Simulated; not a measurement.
The system is TaCo.

```
Ta Co
1.0
     3.06840    0.00000    0.00000
     0.00000    3.06840    0.00000
     0.00000    0.00000    3.06840
Ta Co
1 1
Direct
  0.00000 0.00000 0.00000
  0.50000 0.50000 0.50000
```

The cell comes from a database or a generator and needn't be the stable form of this composition.

```yaml
Program: an electronic-structure code
Task: relaxation of cell and atoms
Functional: HSE03
Potentials_or_basis: built-in PAW
Cutoff: "420 eV (not typed: the program's choice for these potentials)"
k_mesh: 5 × 5 × 5
Occupations: fermi-dirac, width 0.05 eV
Spin: collinear spin, ferromagnetic start
Starting_moments: "[0.0, 2.0] μB"
```

At the start: volume 14.44 Å³/atom.

**Question.** Where does the relaxation end?

**Answer.** It ends after 5 steps and the volume is 14.75 Å³/atom (+2.1 %); space group Pm-3m (No. 221, to 0.05 Å); moment 2.00 μB per cell.

The path:
| step | energy change (eV) | largest force (eV/Å) | volume (Å³) |
| --- | --- | --- | --- |
| 1 | 0.0000 | 0.0000 | 28.89 |
| 2 | -0.0019 | 0.0000 | 30.01 |
| 3 | -0.0080 | 0.0000 | 29.52 |
| 4 | -0.0080 | 0.0000 | 29.51 |
| 5 | -0.0090 | 0.0000 | 29.51 |

Final structure:
```
Ta Co
1.0
     3.09013    0.00000    0.00000
     0.00000    3.09013    0.00000
     0.00000    0.00000    3.09013
Ta Co
1 1
Direct
  0.00000 0.00000 0.00000
  0.50000 0.50000 0.50000
```

Caveat: the magnetic or orbital state may not be the lowest; the plane-wave basis is chosen anew once the cell has moved, so the energies of steps on either side of that aren't comparable; the PAW data sets come from PBE, with cores solved anew for the run's functional, which leaves a small shift of forces and pressure.

Run time: a run of the HSE03 cell relaxation behind this (2 atoms in its input) took 4.4 min (wall time) on 2 threads of Intel Xeon at 2.5 GHz (Skylake/Cascade Lake), with a peak memory of 0.9 GiB. Launch command: `dft run input.yaml --threads 2 --pin off --max-ram 5632MiB --backend cpu --events-out ev --progress --plain --runs-dir out`. The host was shared with other jobs. The program was a development build.
